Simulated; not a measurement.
**CO on a W(100) slab cut from the Im-3m phase: a line through a two-coordinate scan**

How does the energy of CO on a W(100) slab cut from the Im-3m phase (16 atoms of substrate and one adsorbate in a 2 × 2 cell) vary with position of O17 along the second surface vector, from above W13, at position of O17 along the first surface vector, from above W13 = 0.000?

The COD cell was measured well above room temperature, so it is larger than a cold one.

Method: DFT PBE+D3(BJ), scalar-relativistic, plane waves, PAW.

5 further runs of the same task are left out: 5 set aside as unsound or not needed. Runs told in other sessions of the task aren't counted.

### 1 The starting structure

The structure is tetragonal, space group P4mm (No. 99). Conventional cell: a = 6.319 Å, b = 6.319 Å, c = 23.692 Å, α = 90.00°, β = 90.00°, γ = 90.00°. Around W (site symmetry m) lie 4 W at 2.74 Å. Around W (site symmetry 4mm) lie 13 W at 2.74 to 3.16 Å. W (site symmetry 2mm) is surrounded by 13 W at 2.74 to 3.16 Å. Around W (site symmetry m) lie 8 W at 2.64 to 2.78 Å. Around W (site symmetry 4mm) lie 4 W at 2.64 Å. W (site symmetry 2mm) has 4 W at 2.64 Å in its first shell of neighbours. Only part of the 10 independent sites is listed.

Structure file:

```cif
data_structure
_symmetry_space_group_name_H-M 'P4mm'
_symmetry_Int_Tables_number 99
_cell_length_a 6.3191
_cell_length_b 6.3191
_cell_length_c 23.6918
_cell_angle_alpha 90.000
_cell_angle_beta 90.000
_cell_angle_gamma 90.000
_cell_volume 946.03
loop_
_atom_site_label
_atom_site_type_symbol
_atom_site_symmetry_multiplicity
_atom_site_Wyckoff_symbol
_atom_site_fract_x
_atom_site_fract_y
_atom_site_fract_z
_atom_site_occupancy
W1 W 4 d 0.25000 0.25000 0.16884 1
W2 W 1 a 0.00000 0.00000 0.23552 1
W3 W 2 c 0.00000 0.50000 0.23552 1
W4 W 1 b 0.50000 0.50000 0.23552 1
W5 W 4 d 0.25000 0.25000 0.30535 1
W6 W 1 a 0.00000 0.00000 0.36476 1
W7 W 2 c 0.00000 0.50000 0.36476 1
W8 W 1 b 0.50000 0.50000 0.36476 1
O1 O 1 a 0.00000 0.00000 0.52937 1
C1 C 1 a 0.00000 0.00000 0.57791 1
```

This is the geometry of the first run shown, built on a cell relaxed beforehand with the same method.

### 2 Plan of the line

Atoms count from 1 in the order of the input.

CO (O end down) is moved over the surface cell at a fixed height above a rigid substrate; the origin of the map has the adsorbate above W13; the height is held at 3.90 Å.

First coordinate, position of O17 along the first surface vector, from above W13: 8 values from 0.000 to 0.875, periodic. Second coordinate, position of O17 along the second surface vector, from above W13: 8 values from 0.000 to 0.875, periodic.

Nothing else is relaxed. Points are written as (first, second).

The two vectors of the plane (Å): (3.159, 0.000, 0.000); (0.000, 3.159, 0.000).

### 3 The run at (0/8, 0/8) of the map's two axes

The cell repeats along c, and a dipole correction in the vacuum removes the field between the copies.

input.yaml

```yaml
crystal:
  lattice:
    - [6.3190634612, 0.0, 0.0]
    - [0.0, 6.3190634612, 0.0]
    - [0.0, 0.0, 23.6917534247]
  atoms:
    - { symbol: W, position: [0.25, 0.25, 0.1688351186] }
    - { symbol: W, position: [0.25, 0.75, 0.1688351186] }
    - { symbol: W, position: [0.75, 0.25, 0.1688351186] }
    - { symbol: W, position: [0.75, 0.75, 0.1688351186] }
    - { symbol: W, position: [0.0, 0.0, 0.2355151079] }
    - { symbol: W, position: [0.0, 0.5, 0.2355151079] }
    - { symbol: W, position: [0.5, 0.0, 0.2355151079] }
    - { symbol: W, position: [0.5, 0.5, 0.2355151079] }
    - { symbol: W, position: [0.25, 0.25, 0.3053545434] }
    - { symbol: W, position: [0.25, 0.75, 0.3053545434] }
    - { symbol: W, position: [0.75, 0.25, 0.3053545434] }
    - { symbol: W, position: [0.75, 0.75, 0.3053545434] }
    - { symbol: W, position: [0.0, 0.0, 0.3647578662] }
    - { symbol: W, position: [0.0, 0.5, 0.3647578662] }
    - { symbol: W, position: [0.5, 0.0, 0.3647578662] }
    - { symbol: W, position: [0.5, 0.5, 0.3647578662] }
    - { symbol: O, position: [0.0, 0.0, 0.5293721068] }
    - { symbol: C, position: [0.0, 0.0, 0.5779122034] }
basis:
  ecutwfc: 420
kpoints:
  mp_grid: { grid: [4, 4, 1] }
hamiltonian:
  xc: pbe
  pseudopotentials: { kind: paw, paw: { folder: soft_1 } }
  dispersion: d3bj
scf:
  occupations: { method: gaussian, width: 0.1 }
output:
  forces: true
  eigenvalues: true
  write_density: true
  write_potential: true
  elf: true
  volumetric_format: npy
efield:
  axis: 3
  dipole_correction: true
  ramp_width: 0.04
```

Launch:

```sh
> dft run input.yaml --threads 4 --pin off --max-ram 12288MiB --backend cpu --events-out ev --progress --plain --runs-dir out
```

Log:

```text
Warning: RAYON_NUM_THREADS=4 ignored (pool sized by the plan → 4); use --threads N
Engine: dft, aarch64-unknown-linux-gnu
Pseudopotentials: kind: paw
Pseudopotential: W, paw, valence charge 14, recommended cutoff 420 eV (normal), <dir>
Pseudopotential: O, paw, valence charge 6, recommended cutoff 420 eV (normal), <dir>
Pseudopotential: C, paw, valence charge 4, recommended cutoff 420 eV (normal), <dir>
Functional definition: PBE
  parameter kappa = 0.804
  parameter beta = 0.06672455060314922
  exchange = pbe_x(kappa = kappa, mu = beta*pi^2/3)
  correlation = pbe_c(beta = beta)
Crystal: 18 atoms, lattice volume = 946.025 Å³
Basis set: ecut = 420 eV, 18499 PW (Γ), exchange–correlation on 90×90×320 points (8 copies of the dense FFT grid, shifted against one another)
Bands: 141, of which v1, the nominal top of the filled ones, is band 117 counted from 1 (116 counted from 0)
Symmetry: 8 space group operations
Space group: P4mm (ITA 99), of the structure as read, at distance tolerance 9.8e-5 Å
k-points: 6 of 16
Non-local potential: W, projectors of the file, l = 0: 3, l = 1: 2, l = 2: 2, l = 3: 1
Non-local potential: O, projectors of the file, l = 0: 2, l = 1: 2, l = 2: 1
Non-local potential: C, projectors of the file, l = 0: 2, l = 1: 2, l = 2: 1
PAW form: soft (Blöchl's): semilocal exchange-correlation on the pseudo side does not see the compensation charge
PAW one-centre angular grid: W, 590 points (default); XC on 64 Gauss nodes
PAW one-centre angular grid: O, 110 points (default); XC on 64 Gauss nodes
PAW one-centre angular grid: C, 110 points (default); XC on 64 Gauss nodes
Initial wavefunctions: pseudopotential atomic-orbital guess
Functional: x = pbe(κ = 0.804, μ = 0.2195149727645171), c = pbe(β = 0.06672455060314922)
SCF iter   1: F=—  HF=-166992.156322 eV  |F-HF|=—  |Δ(HF+E_count)|=         —  Δρ=4.77e-2  dr2=1.16e2  ethr=3.10e-3  p=-0.000 e·Å  D=-3.29e-7 V/Å  ΔV_dip=0.00 eV  dr2_dipole=2.74e0  V_vac-E_F(+/−)=6.85/6.85 eV  ⟨swp⟩=7.8  Hψ=4012  notcnv=0
efield: sawtooth ramp at fractional position 0.8534 (placed from the atoms, in the widest stretch of the axis that holds none; the zero of the levels goes with the place), width 0.0400; the density the first Hamiltonian is built on has a dipole p = -0.000 e·Å; the dipole correction subtracts the counter field D = -3.29e-7 V/Å, which shifts the + side's vacuum level by +0.00 eV against the − side's; the planar-averaged density in the ramp window peaks in size at 4.5e-7 e/Å³
preconditioner: auto → LDOS  [metal: Δε(μ)=0.065 eV  Ē_g=5.131 eV  σ=0.100 eV  W_gap=0.33  n_scr=156 (ndim 8)  ℏωp=12.3 eV  f_vac=0.592  D(μ)=13.74/eV (n_scr^D=76)  β→1.0]
SCF iter   2: F=—  HF=-166993.889760 eV  |F-HF|=—  |Δ(HF+E_count)|=    1.73e0  Δρ=5.67e-2  dr2=3.59e2  ethr=3.10e-3  p=0.500 e·Å  D=9.57e-2 V/Å  ΔV_dip=-2.27 eV  dr2_dipole=8.08e1  V_vac-E_F(+/−)=0.79/3.06 eV  ⟨swp⟩=5.7  Hψ=2240  notcnv=0  defer=87  recentre
SCF iter   3: F=—  HF=-166979.611731 eV  |F-HF|=—  |Δ(HF+E_count)|=    1.43e1  Δρ=1.80e-2  dr2=2.33e1  ethr=3.10e-3  p=0.085 e·Å  D=1.62e-2 V/Å  ΔV_dip=-0.38 eV  dr2_dipole=6.12e-1  V_vac-E_F(+/−)=5.22/5.61 eV  ⟨swp⟩=4.2  Hψ=2081  notcnv=0  defer=78
SCF iter   4: F=—  HF=-166978.559167 eV  |F-HF|=—  |Δ(HF+E_count)|=    1.05e0  Δρ=2.08e-2  dr2=6.41e0  ethr=3.10e-3  p=-0.379 e·Å  D=-7.26e-2 V/Å  ΔV_dip=1.72 eV  dr2_dipole=2.12e-1  V_vac-E_F(+/−)=5.60/3.88 eV  ⟨swp⟩=3.2  Hψ=1706  notcnv=0  defer=92
SCF iter   5: F=—  HF=-166977.451676 eV  |F-HF|=—  |Δ(HF+E_count)|=    1.11e0  Δρ=5.06e-3  dr2=3.85e-1  ethr=2.74e-3  p=-0.077 e·Å  D=-1.48e-2 V/Å  ΔV_dip=0.35 eV  dr2_dipole=1.20e-3  V_vac-E_F(+/−)=4.54/4.19 eV  ⟨swp⟩=3.0  Hψ=1360  notcnv=0  defer=84
SCF iter   6: F=—  HF=-166977.408133 eV  |F-HF|=—  |Δ(HF+E_count)|=   4.35e-2  Δρ=1.51e-3  dr2=3.34e-2  ethr=1.65e-4  p=-0.011 e·Å  D=-2.06e-3 V/Å  ΔV_dip=0.05 eV  dr2_dipole=1.97e-3  V_vac-E_F(+/−)=4.29/4.24 eV  ⟨swp⟩=3.0  Hψ=1184  notcnv=0  defer=84
SCF iter   7: F=—  HF=-166977.414930 eV  |F-HF|=—  |Δ(HF+E_count)|=   6.80e-3  Δρ=4.27e-4  dr2=9.04e-3  ethr=1.43e-5  p=0.049 e·Å  D=9.35e-3 V/Å  ΔV_dip=-0.22 eV  dr2_dipole=6.74e-3  V_vac-E_F(+/−)=3.99/4.21 eV  ⟨swp⟩=2.3  Hψ=1316  notcnv=0  defer=86
SCF iter   8: F=—  HF=-166977.415283 eV  |F-HF|=—  |Δ(HF+E_count)|=   3.53e-4  Δρ=2.81e-4  dr2=5.33e-3  ethr=3.86e-6  p=0.044 e·Å  D=8.50e-3 V/Å  ΔV_dip=-0.20 eV  dr2_dipole=2.52e-3  V_vac-E_F(+/−)=3.98/4.18 eV  ⟨swp⟩=2.0  Hψ=985  notcnv=0  defer=86
SCF iter   9: F=—  HF=-166977.414000 eV  |F-HF|=—  |Δ(HF+E_count)|=   1.28e-3  Δρ=1.39e-4  dr2=1.16e-3  ethr=2.28e-6  p=0.023 e·Å  D=4.42e-3 V/Å  ΔV_dip=-0.10 eV  dr2_dipole=4.84e-4  V_vac-E_F(+/−)=4.07/4.18 eV  ⟨swp⟩=2.2  Hψ=1063  notcnv=0  defer=86
SCF iter  10: F=—  HF=-166977.413491 eV  |F-HF|=—  |Δ(HF+E_count)|=   5.10e-4  Δρ=6.52e-5  dr2=2.98e-4  ethr=4.97e-7  p=-0.003 e·Å  D=-5.11e-4 V/Å  ΔV_dip=0.01 eV  dr2_dipole=8.59e-6  V_vac-E_F(+/−)=4.18/4.17 eV  ⟨swp⟩=3.2  Hψ=1288  notcnv=0  defer=86
SCF iter  11: F=—  HF=-166977.413454 eV  |F-HF|=—  |Δ(HF+E_count)|=   3.68e-5  Δρ=1.57e-5  dr2=4.57e-6  ethr=1.27e-7  p=-0.002 e·Å  D=-4.63e-4 V/Å  ΔV_dip=0.01 eV  dr2_dipole=1.49e-7  V_vac-E_F(+/−)=4.18/4.17 eV  ⟨swp⟩=2.0  Hψ=1246  notcnv=0  defer=86
SCF iter  12: F=—  HF=-166977.413101 eV  |F-HF|=—  |Δ(HF+E_count)|=   3.53e-4  Δρ=5.19e-6  dr2=7.19e-7  ethr=1.95e-9  p=-0.003 e·Å  D=-5.57e-4 V/Å  ΔV_dip=0.01 eV  dr2_dipole=1.66e-8  V_vac-E_F(+/−)=4.18/4.17 eV  ⟨swp⟩=3.0  Hψ=1358  notcnv=0  defer=86
SCF iter  13: F=-166977.413101 eV  HF=-166977.413101 eV  |F-HF|=4.07e-8  |Δ(HF+E_count)|=   1.85e-7  Δρ=2.38e-6  dr2=8.79e-8  ethr=4.27e-11  p=-0.003 e·Å  D=-5.62e-4 V/Å  ΔV_dip=0.01 eV  dr2_dipole=1.93e-9  V_vac-E_F(+/−)=4.18/4.17 eV  ⟨swp⟩=39.3  Hψ=8722  notcnv=0
SCF 1 converged in 13 iterations: F = -166977.413101 eV  dr2 = 8.79e-8
WARN: The output density's exchange-correlation potential varies sharply where the density is thin. Do not read a vacuum level from v_tot or v_xc, or from such a field of the output density. On a cell that repeats whose density bears no net charge and no dipole along the vacuum's axis use v_es (v_loc + v_h of the components); under efield.dipole_correction with no amplitude use v_es + v_field, which holds any external_charges[].barrier, or the levels of the report's work_function block, which leave it out; under a non-zero efield.amplitude the vacuum is tilted and has no level; on a cell that repeats and bears such a dipole with no correction it is tilted too, and efield.dipole_correction with no amplitude gives each side of its ramp a level where efield: is served; in a cell that repeats whose density bears a net charge (total_charge, or a fill off its count) it is curved and has none; of a slab under crystal.periodic whose density bears no net charge use v_es, which has a level on each side, short of where the two are joined; of another it falls or rises all the way out and has none; of a slab beside external_charges read slab_vacuum_level instead, which it has where they leave it neutral. The grid or the basis barely resolves most such structure, and the values can differ between equally converged runs; as a rule a tighter scf.convergence.dr2_threshold does not remove it. Where the density itself ripples (under the LDA too) a higher basis.ecutwfc lessens it. The files hold the spikes' plane waves up to the density's cutoff. Files: v_tot_of_output_density and the like, and their columns of v_z.tsv (output.write_potential); v_xc_of_output_density and the like, and their columns of v_comp_z.tsv (output.write_potential_components). Measured: with its Gaussian average of σ = 0.25 Å subtracted twice, the exchange-correlation potential is over 0.1 eV at 3924 of the grid points where the equally averaged density (valence and model cores) is under 1e-3 e/Å³, and 0.792 eV at the most among them, at an averaged density of 2.2e-4 e/Å³. The input density's (outcome.potential() and, of a run that writes arrays, v_tot and v_xc) is over 0.1 eV, so measured, at 4106 points of its own thin density, 0.786 eV at the most. See output.write_potential in the manual, Limitations
SCF converged after 13 iterations
Free energy (F): -166977.413101 eV
Harris-Foulkes:  -166977.413101 eV  (|F-HF|=4.07e-8)
Internal energy: -166977.313090 eV  (E = F + TS)
E sigma→0 (E₀):  -166977.363096 eV
Entropy (-TS):   -0.100011 eV (-5.556 meV/atom)
Fermi energy:    3.233621 eV
Dipole field:    D = -0.000535 V/Å  (p = -0.002798 e·Å, saw-weighted, corrected)
Work function:   Φ+ = 4.1794 eV   Φ− = 4.1667 eV
Levels:          The Fermi level and band energies are counted from a zero that moves with the ramp; work functions are not
--- Per-component energies (eV) ---
  E_band       = -5602.919164
  E_kinetic    = 6961.853668
  E_local      = -249125.449277  (includes V_loc(G=0)·N_el)
  E_nonlocal   = -317.137940
  E_hartree    = 121668.237123
  E_xc         = -4370.675577
  E_vxc        = -3808.732542  (∫ρ·V_xc dr)
  E_paw        = -137507.222872  (= ΣΔE_a)
  E_vpaw       = -2649.601694  (= ΣTr[D̂ρ^β])
  E_aug_tail   = 0.003178  (compensation charges beyond the density's cutoff)
  E_efield     = 0.000001  (sawtooth field / dipole correction)
  E_vefield    = -0.275335  (∫n·V_field dr)
  E_ewald      = 95719.881646
  E_disp       = -6.803040  (pairwise vdW)
  E_smearing   = -0.100011  (= −TS)
  E_closure    = 0.000000  (closes the sum)
  Σ components = -166977.413101   (vs F -166977.413101, Δ=0.00e0)
--- Forces (eV/Å), atoms counted from 1 ---
  atom   1  W     -0.00023543    -0.00023543     1.77364689
  atom   2  W     -0.00023543     0.00023543     1.77364689
  atom   3  W      0.00023543    -0.00023543     1.77364689
  atom   4  W      0.00023543     0.00023543     1.77364689
  atom   5  W     -0.00000000     0.00000000    -1.83195465
  atom   6  W      0.00000000     0.00000000    -1.83918779
  atom   7  W      0.00000000     0.00000000    -1.83918779
  atom   8  W     -0.00000000     0.00000000    -1.84123889
  atom   9  W     -0.00085525    -0.00085525     0.04669297
  atom  10  W     -0.00085525     0.00085525     0.04669297
  atom  11  W      0.00085525    -0.00085525     0.04669297
  atom  12  W      0.00085525     0.00085525     0.04669297
  atom  13  W      0.00000000     0.00000000     0.05399412
  atom  14  W      0.00000000     0.00000000     0.02227318
  atom  15  W     -0.00000000     0.00000000     0.02227318
  atom  16  W     -0.00000000     0.00000000     0.02134015
  atom  17  O      0.00000000     0.00000000     1.49363981
  atom  18  C      0.00000000     0.00000000    -1.54353408
  max |Σ_I F_I| component: 2.23e-4 eV/Å
--- Band table (eV; the first three rows and the last of 6) ---
  k-point 0: bands = ["-70.5667", "-70.4955", "-70.4954", "-70.4862", "-70.4783", "-70.4718", "-70.4718", "-70.4631", "-70.4227", "-70.3953", "-70.3953", "-70.3856", "-70.3587", "-70.3552", "-70.3470", "-70.2865", "-35.3414", "-35.3404", "-35.3397", "-35.3397", "-35.2998", "-35.2998", "-35.0383", "-35.0026", "-35.0026", "-34.9739", "-34.9739", "-34.9690", "-34.9690", "-34.9463", "-34.9428", "-34.9427", "-34.7884", "-34.7765", "-34.7245", "-34.7245", "-34.6699", "-34.6146", "-34.6146", "-34.6138", "-34.6060", "-34.5625", "-34.5624", "-34.5295", "-34.5295", "-34.4940", "-34.4939", "-34.4735", "-34.4735", "-34.4400", "-34.4386", "-34.4318", "-34.4318", "-34.3499", "-34.3499", "-34.2815", "-34.2257", "-34.2249", "-34.1583", "-34.1583", "-34.1403", "-34.1403", "-34.1212", "-34.1212", "-21.8262", "-6.9670", "-5.0895", "-4.4559", "-4.4559", "-2.7264", "-2.2731", "-2.2731", "-2.1541", "-2.1541", "-1.8657", "-1.8280", "-1.7429", "-1.6624", "-1.3916", "-0.8451", "-0.8436", "-0.6873", "-0.6873", "-0.6588", "-0.2117", "0.0788", "0.0788", "0.4993", "0.5204", "0.5862", "0.5862", "0.7391", "0.7392", "0.8481", "0.8481", "0.9521", "0.9530", "0.9726", "0.9726", "1.9980", "1.9980", "2.4492", "2.4492", "2.5263", "2.5269", "2.5749", "2.6817", "2.6817", "2.6991", "2.8496", "2.8496", "2.8756", "2.9402", "2.9421", "3.0979", "3.0979", "3.1560", "3.5833", "3.5863", "4.1319", "4.1821", "4.1821", "4.5001", "4.5001", "4.7768", "4.7768", "4.8750", "4.8884", "4.8884", "5.0506", "5.0506", "5.1293", "5.1428", "5.2753", "5.3098", "5.8713", "5.8713", "5.9094", "5.9094", "6.0095", "6.0336"]
[... 3 lines left out ...]
```

It took 66 s on 4 threads of Arm Neoverse N1, shared host; peak memory 2.5 GiB.

From the log: work function 4.18 eV.

Plane-averaged electrostatic potential energy of an electron across the slab, counted from the Fermi level:

(z (Å), V (eV)): (0.00, 4.16), (0.30, 4.15), (0.89, 4.12), (1.18, 4.08), (1.48, 4.00), (2.07, 3.56), (2.37, 3.00), (2.67, 1.93), (3.26, -4.38), (3.55, -9.13), (3.85, -11.71), (4.44, -10.54), (4.74, -8.88), (5.33, -11.92), (5.63, -12.59), (5.92, -11.49), (6.52, -8.60), (6.81, -10.91), (7.11, -12.63), (7.70, -12.16), (8.00, -12.01), (8.29, -12.38), (8.88, -11.26), (9.18, -7.78), (9.48, -2.76), (10.07, 2.32), (10.37, 3.16), (10.66, 3.60), (11.25, 3.92), (11.55, 3.91), (11.85, 3.71), (12.44, 2.14), (12.73, 2.09), (13.03, 2.41), (13.62, 1.44), (13.92, 1.87), (14.22, 3.00), (14.81, 4.02), (15.10, 4.12), (15.70, 4.17), (15.99, 4.18), (16.29, 4.18), (16.88, 4.18), (17.18, 4.18), (17.47, 4.18), (18.06, 4.18), (18.36, 4.18), (18.66, 4.18), (19.25, 4.18), (19.55, 4.18)

Density in a lattice plane of the grid's cell (edges 6.32 and 23.69 Å, at 0.000 of the third edge), which holds W and O and C.

Values in e/Å³, 12 rows by 6 columns:
```
0.00 0.00 0.00 0.00 0.00 0.00
0.00 0.00 0.00 0.00 0.00 0.00
0.00 0.00 0.00 0.00 0.00 0.00
0.00 0.00 0.00 0.00 0.00 0.00
1.75 0.17 0.00 0.00 0.00 0.17
1.29 0.06 0.00 0.00 0.00 0.06
0.20 0.08 0.08 0.20 0.08 0.08
2.14 0.40 0.40 2.15 0.40 0.40
5.56 0.45 0.45 5.56 0.45 0.45
0.17 0.22 0.22 0.17 0.22 0.22
0.01 0.01 0.01 0.01 0.01 0.01
0.00 0.00 0.00 0.00 0.00 0.00
```
Columns run along the first of these edges and rows up along the second, over one cell in 6 and 12 even steps from the bottom left corner. Atoms in the plane (fractional): W at (0.00, 0.24), W at (0.50, 0.24), W at (0.00, 0.36), W at (0.50, 0.36), O at (0.00, 0.53), C at (0.00, 0.58).

ELF in the same plane.

Ten even steps from ' ' (0.00) to '@' (0.98):
```
            
            
            
            
            
++::      ::
@@@@..  ..@@
@@@@..  ..@@
##==      ==
@@==      ==
    ..  ..  
++....++....
==::::==::::
--====--====
==....==....
------------
==----==----
::::::::::::
            
            
```
Columns run along the first of these edges and rows up along the second, over one cell in 6 and 20 even steps from the bottom left corner. Atoms in the plane (fractional): W at (0.00, 0.24), W at (0.50, 0.24), W at (0.00, 0.36), W at (0.50, 0.36), O at (0.00, 0.53), C at (0.00, 0.58).

Both are smooth fields of the valence electrons: close to the nuclei they are not physical.

Outside the cores ELF peaks at 1.00 beside C, off the lines to its neighbours, 0.8 Å from C; 0.92 beside O, off the lines to its neighbours, 0.6 Å from O; 0.86 on the C–O line, 0.6 Å from C.

### 4 The run at (0/8, 1/8) of the map's two axes

Edit input.yaml of step 3 so:

```diff
@@ -22,4 +22,4 @@
     - { symbol: W, position: [0.5, 0.5, 0.3647578662] }
-    - { symbol: O, position: [0.0, 0.0, 0.5293721068] }
-    - { symbol: C, position: [0.0, 0.0, 0.5779122034] }
+    - { symbol: O, position: [0.0, 0.0625, 0.5293721068] }
+    - { symbol: C, position: [0.0, 0.0625, 0.5779122034] }
 basis:
@@ -37,6 +37,2 @@
   eigenvalues: true
-  write_density: true
-  write_potential: true
-  elf: true
-  volumetric_format: npy
 efield:
```

Launch:

```sh
> dft run input.yaml --threads 4 --pin off --max-ram 12288MiB --backend cpu --events-out ev --progress --plain --runs-dir out
```

Log, shortened:

```text
Warning: RAYON_NUM_THREADS=4 ignored (pool sized by the plan → 4); use --threads N
[...]
[... 5 set-up lines as earlier in the session ...]
[...]
Crystal: 18 atoms, lattice volume = 946.025 Å³
Basis set: ecut = 420 eV, 18499 PW (Γ), exchange–correlation on 90×90×320 points (8 copies of the dense FFT grid, shifted against one another)
Bands: 141, of which v1, the nominal top of the filled ones, is band 117 counted from 1 (116 counted from 0)
Symmetry: 2 space group operations
Space group: Pm (ITA 6), of the structure as read, at distance tolerance 9.8e-5 Å
k-points: 9 of 16 (time reversal used)
[...]
SCF converged after 13 iterations
Free energy (F): -166977.412275 eV
[...]
E sigma→0 (E₀):  -166977.362275 eV
Entropy (-TS):   -0.099999 eV (-5.556 meV/atom)
Fermi energy:    3.232980 eV
Dipole field:    D = -0.000601 V/Å  (p = -0.003141 e·Å, saw-weighted, corrected)
Work function:   Φ+ = 4.1811 eV   Φ− = 4.1668 eV
Levels:          The Fermi level and band energies are counted from a zero that moves with the ramp; work functions are not
[...]
--- Forces (eV/Å), atoms counted from 1 ---
  atom   1  W     -0.00000010    -0.00025394     1.77338880
  atom   2  W     -0.00049885     0.00017710     1.77388436
  atom   3  W      0.00000010    -0.00025394     1.77338880
  atom   4  W      0.00049885     0.00017710     1.77388436
  atom   5  W      0.00000000    -0.00048796    -1.83225404
  atom   6  W      0.00000000     0.00036132    -1.83896850
  atom   7  W      0.00000000    -0.00031517    -1.83923762
  atom   8  W      0.00000000     0.00029658    -1.84120956
[...]
--- Band table (eV; the first three rows and the last of 9) ---
[...]
```

It took 84 s on 4 threads of Arm Neoverse N1, shared host; peak memory 2.7 GiB.

Read from this run: work function 4.18 eV.

[end of part 1 of 2]
